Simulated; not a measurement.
# Al3Cu2: energy landscapes

Aim: for Al3Cu2, disturb the structure and relax it again and break the symmetry and see whether a relaxation comes back.

Method: DFT PBEsol, scalar-relativistic, plane waves, PAW.

1 further run of the same task is left out (set aside as unsound or not needed).

### 1 Starting point

The structure is trigonal, space group P-3m1 (No. 164). The conventional cell has a = 4.099 Å, b = 4.099 Å, c = 4.982 Å, α = 90.00°, β = 90.00°, γ = 120.00°. Al (site symmetry -3m) has 6 Cu at 2.49 Å in its first shell of neighbours. Al (site symmetry 3m) is surrounded by 5 Cu at 2.45 to 2.56 Å and 3 Al at 2.79 Å. Cu (site symmetry 3m) is surrounded by 8 Al at 2.45 to 2.56 Å.

As a file:

```xyz
5
Lattice="4.0986 0.0000 0.0000 -2.0493 3.5495 0.0000 0.0000 0.0000 4.9821" Properties=species:S:1:pos:R:3 pbc="T T T"
Al    0.0000    0.0000    0.0000
Al    0.0000    2.3663    1.7512
Al    2.0493    1.1832    3.2309
Cu    0.0000    2.3663    4.1964
Cu    2.0493    1.1832    0.7857
```

It goes back to an entry of the Materials Project, which need not be the stable form.

This cell was relaxed beforehand with the same method: volume 14.50 Å³/atom, gap on the mesh none (metal).

### 2 Zero of the scan

input.yaml

```yaml
crystal:
  lattice:
    - [4.0985856042, 0.0, 0.0]
    - [-2.0492928021, 3.5494792528, 0.0]
    - [0.0, 0.0, 4.982100841]
  atoms:
    - { symbol: Al, position: [0.0, 0.0, 0.0] }
    - { symbol: Al, position: [0.3333333333, 0.6666666667, 0.3515059883] }
    - { symbol: Al, position: [0.6666666667, 0.3333333333, 0.6484940117] }
    - { symbol: Cu, position: [0.3333333333, 0.6666666667, 0.8422899947] }
    - { symbol: Cu, position: [0.6666666667, 0.3333333333, 0.1577100053] }
basis:
  ecutwfc: 420
kpoints:
  mp_grid: { grid: [12, 12, 8] }
hamiltonian:
  xc: pbesol
scf:
  occupations: { method: gaussian, width: 0.15 }
output:
  forces: true
  stress: true
  eigenvalues: true
  write_density: true
  write_potential: true
  elf: true
  volumetric_format: npy
```

On the command line:

```
> dft run input.yaml --threads 2 --pin off --max-ram 5120MiB --backend cpu --events-out ev --progress --plain --runs-dir out
```

The log of the run, shortened:

```text
Warning: RAYON_NUM_THREADS=2 ignored (pool sized by the plan → 2); use --threads N
[...]
Pseudopotentials: kind: paw
Pseudopotential: Al, paw, valence charge 3, recommended cutoff 420 eV (normal), Al.paw
Pseudopotential: Cu, paw, valence charge 19, recommended cutoff 420 eV (normal), Cu.paw
Functional definition: PBEsol
[...]
Crystal: 5 atoms, lattice volume = 72.479 Å³
Basis set: ecut = 420 eV, 1397 PW (Γ), exchange–correlation on 60×60×72 points (8 copies of the dense FFT grid, shifted against one another)
Bands: 29, of which v1, the nominal top of the filled ones, is band 24 counted from 1 (23 counted from 0)
Symmetry: 12 space group operations
Space group: P-3m1 (ITA 164), of the structure as read, at distance tolerance 4.2e-5 Å
[...]
SCF converged after 7 iterations
Free energy (F): -14752.045857 eV
[...]
E sigma→0 (E₀):  -14752.038408 eV
Entropy (-TS):   -0.014898 eV (-2.980 meV/atom)
Fermi energy:    11.264294 eV
[...]
--- Forces (eV/Å), atoms counted from 1 ---
  atom   1  Al     0.00000000     0.00000000     0.00000000
  atom   2  Al     0.00000000    -0.00000000    -0.00336167
  atom   3  Al    -0.00000000     0.00000000     0.00336167
  atom   4  Cu     0.00000000    -0.00000000     0.00222939
  atom   5  Cu     0.00000000     0.00000000    -0.00222939
[...]
--- Stress (GPa, compression-positive) ---
        0.003777       0.000000      -0.000000
       -0.000000       0.003777       0.000000
       -0.000000      -0.000000       0.015505
  P = ⅓ Tr σ = 0.0077 GPa (0.077 kbar)
--- Band table (eV; the first three rows and the last of 131) ---
[...]
```

Wall time 3.2 s (2 threads of AMD EPYC 9R45 (Zen 5), shared host); peak memory 0.56 GiB.

Density in a lattice plane of the grid's cell (edges 4.10 and 4.98 Å, at 0.333 of the third edge), which holds Al and Cu.

Ten even steps from '0' (0.06 e/Å³) to '9' (57.50 e/Å³):
```
00000000000000000000
00000000000000000000
00000000000000000000
00000000000000000000
00000000000000000000
00000000000000000000
00000000000000000000
00000000000000000000
00000000000000000000
00000000000000000000
00000000000000000000
00000000000000000000
00000000000000000000
00000000000000000000
00000000000011100000
00000000000147620000
00000000000159841000
00000000000135420000
00000000000001100000
00000000000000000000
```
Columns run along the first of these edges and rows up along the second, over one cell in 20 and 20 even steps from the bottom left corner. Atoms in the plane (fractional): Al at (0.67, 0.65), Cu at (0.67, 0.16).

ELF in the same plane.

Values, 12 rows by 10 columns:
```
0.45 0.44 0.44 0.45 0.44 0.38 0.33 0.33 0.36 0.43
0.44 0.36 0.35 0.41 0.51 0.53 0.47 0.45 0.52 0.53
0.48 0.36 0.34 0.43 0.56 0.45 0.09 0.05 0.32 0.58
0.50 0.38 0.37 0.46 0.56 0.24 0.08 0.14 0.08 0.54
0.49 0.39 0.37 0.45 0.54 0.30 0.05 0.06 0.16 0.52
0.47 0.37 0.35 0.43 0.55 0.60 0.51 0.48 0.59 0.58
0.49 0.37 0.34 0.45 0.54 0.57 0.57 0.57 0.58 0.55
0.50 0.44 0.42 0.49 0.45 0.29 0.22 0.22 0.25 0.40
0.48 0.52 0.52 0.51 0.32 0.20 0.33 0.39 0.22 0.24
0.44 0.55 0.55 0.49 0.26 0.23 0.71 0.86 0.31 0.20
0.45 0.54 0.54 0.49 0.28 0.19 0.42 0.51 0.23 0.20
0.46 0.51 0.51 0.48 0.36 0.19 0.18 0.19 0.17 0.29
```
Columns run along the first of these edges and rows up along the second, over one cell in 10 and 12 even steps from the bottom left corner. Atoms in the plane (fractional): Al at (0.67, 0.65), Cu at (0.67, 0.16).

Both are smooth fields of the valence electrons: close to the nuclei they are not physical.

The highest ELF values outside the cores: 0.69 on the Al–Al line, 1.2 Å from Al; 0.68 on the Al–Cu line, 1.0 Å from Al.

Reference values: F = -14752.0459 eV; pressure 0.01 GPa; largest force 0.003 eV/Å; gap on the mesh none (metal).

### 3 The disturbance

All atoms moved at random, sigma 0.4 Å a component, cell strained at random, sigma 0.01. Displacements in the unstrained cell, with the mean shift removed:

```
atom  ux (Å)  uy (Å)  uz (Å)
 Al1  -0.266   0.015  -0.043
 Al2  -0.711  -0.265   0.842
 Al3   0.025  -0.074  -0.494
 Cu4   0.342  -0.089  -0.155
 Cu5   0.610   0.414  -0.151
```

Strain (xx, yy, zz, yz, xz, xy; engineering shear): (-0.0052, -0.0083, -0.0100, 0.0137, -0.0015, -0.0001).

### 4 The disturbed cell, one point

input.yaml

```yaml
crystal:
  lattice:
    - [4.0774712349, -0.0002599847, -0.0030832833]
    - [-2.0389607708, 3.5201061213, 0.0258603554]
    - [-0.003747934, 0.0341341013, 4.9320490967]
  atoms:
    - { symbol: Al, position: [-0.0628719327, 0.0041344527, -0.0085636054] }
    - { symbol: Al, position: [0.1226262285, 0.592079717, 0.5205676722] }
    - { symbol: Al, position: [0.6623494592, 0.3124605097, 0.5492865933] }
    - { symbol: Cu, position: [0.4041004304, 0.6414761689, 0.8112130138] }
    - { symbol: Cu, position: [0.8737958147, 0.4498491517, 0.1274963261] }
basis:
  ecutwfc: 420
kpoints:
  mp_grid: { grid: [12, 12, 8] }
hamiltonian:
  xc: pbesol
scf:
  occupations: { method: gaussian, width: 0.15 }
output:
  forces: true
  stress: true
  eigenvalues: true
  write_density: true
  write_potential: true
  elf: true
  volumetric_format: npy
```

On the command line:

```
> dft run input.yaml --threads 2 --pin off --max-ram 5120MiB --backend cpu --events-out ev --progress --plain --runs-dir out
```

The log of the run, shortened:

```text
Warning: RAYON_NUM_THREADS=2 ignored (pool sized by the plan → 2); use --threads N
[...]
[... 4 set-up lines as earlier in the session ...]
[...]
Crystal: 5 atoms, lattice volume = 70.784 Å³
[...]
  atom   2  Al    13.60476374    13.51870484    -8.95840605
  atom   3  Al   -19.02296467   -14.62238662     3.69467101
  atom   4  Cu     3.92813037    -0.15403678     7.19381582
  atom   5  Cu    -2.18314144     0.82203432    -1.82505171
[...]
--- Stress (GPa, compression-positive) ---
       81.767974      44.469935      14.360975
       44.469937      54.215743       4.868630
       14.360977       4.868628      39.172319
  P = ⅓ Tr σ = 58.3853 GPa (583.853 kbar)
--- Band table (eV; the first three rows and the last of 580) ---
[...]
```

Wall time 27 s (2 threads of AMD EPYC 9R45 (Zen 5), shared host); peak memory 1.1 GiB.

Density in a lattice plane of the grid's cell (edges 4.08 and 4.07 Å, at 0.521 of the third edge), which holds Al.

Values in e/Å³, 12 rows by 12 columns:
```
0.08 0.11 0.16 0.22 0.27 0.28 0.24 0.17 0.12 0.08 0.06 0.06
0.14 0.17 0.20 0.24 0.29 0.28 0.22 0.15 0.10 0.08 0.08 0.10
0.22 0.18 0.14 0.17 0.27 0.28 0.21 0.15 0.11 0.11 0.14 0.19
0.25 0.11 0.10 0.14 0.26 0.26 0.21 0.16 0.15 0.18 0.25 0.33
0.19 0.09 0.09 0.16 0.28 0.25 0.21 0.19 0.22 0.28 0.40 0.43
0.20 0.11 0.13 0.23 0.27 0.23 0.22 0.22 0.21 0.26 0.42 0.44
0.29 0.20 0.22 0.23 0.21 0.21 0.21 0.16 0.11 0.16 0.35 0.46
0.33 0.24 0.19 0.17 0.17 0.20 0.16 0.09 0.08 0.13 0.36 0.46
0.22 0.15 0.13 0.13 0.16 0.18 0.13 0.09 0.08 0.17 0.33 0.31
0.12 0.09 0.09 0.11 0.16 0.19 0.16 0.13 0.14 0.22 0.22 0.17
0.07 0.07 0.09 0.12 0.18 0.23 0.23 0.21 0.20 0.17 0.13 0.09
0.06 0.07 0.11 0.16 0.22 0.26 0.26 0.21 0.16 0.11 0.07 0.06
```
Columns run along the first of these edges and rows up along the second, over one cell in 12 and 12 even steps from the bottom left corner. Atoms in the plane (fractional): Al at (0.12, 0.59), Al at (0.66, 0.31).

ELF in the same plane.

Ten even steps from ' ' (0.03) to '@' (0.82):
```
....::==++**%%@@@@@@@@@@@@%%##++==::....        
::--==++**##%%@@@@@@@@@@%%##**==--::....    ....
====++++**##%%%%@@@@@@%%##**++==::::........::--
++++==----==++**%%%%%%%%##**==--::::::::::--==++
**==::..    ..--**##%%##**++==----------==++**##
++::          ..==######**++==========++####%%##
--            ..++######**++++++++++**##%%@@@@##
..  ......    --**######************##%%@@@@%%++
    ....    ::++##%%########**********%%%%%%##--
          ..==##%%%%########**++----==++####**--
::      ::==**##%%####%%##**==::    ..--++****==
==------==**########%%##**--..        ..==**##**
##**++++********######**==..    ....  ..++##%%%%
##****++++++++****##**==..    ....    ::**%%@@%%
##++++======++++****++--      ..    ..==##%%%%%%
++==--------==++++**++--..          --++######**
--::::::::--==++******++--........--==++**++++==
........::--==**##%%%%####++++============--::::
    ....--==++##%%@@@@@@@@%%##**++====--::....  
  ....::==++##%%@@@@@@@@@@%%##**++--::::..      
```
Columns run along the first of these edges and rows up along the second, over one cell in 24 and 20 even steps from the bottom left corner. Atoms in the plane (fractional): Al at (0.12, 0.59), Al at (0.66, 0.31).

Both are smooth fields of the valence electrons: close to the nuclei they are not physical.

Maxima of ELF outside the ion cores: 0.86 between the atoms, 1.0 Å from Al; 0.84 on the Al–Al line, 1.1 Å from Al; 0.73 on the Al–Cu line, 0.9 Å from Al.

(Continued in part 2 of 3.)
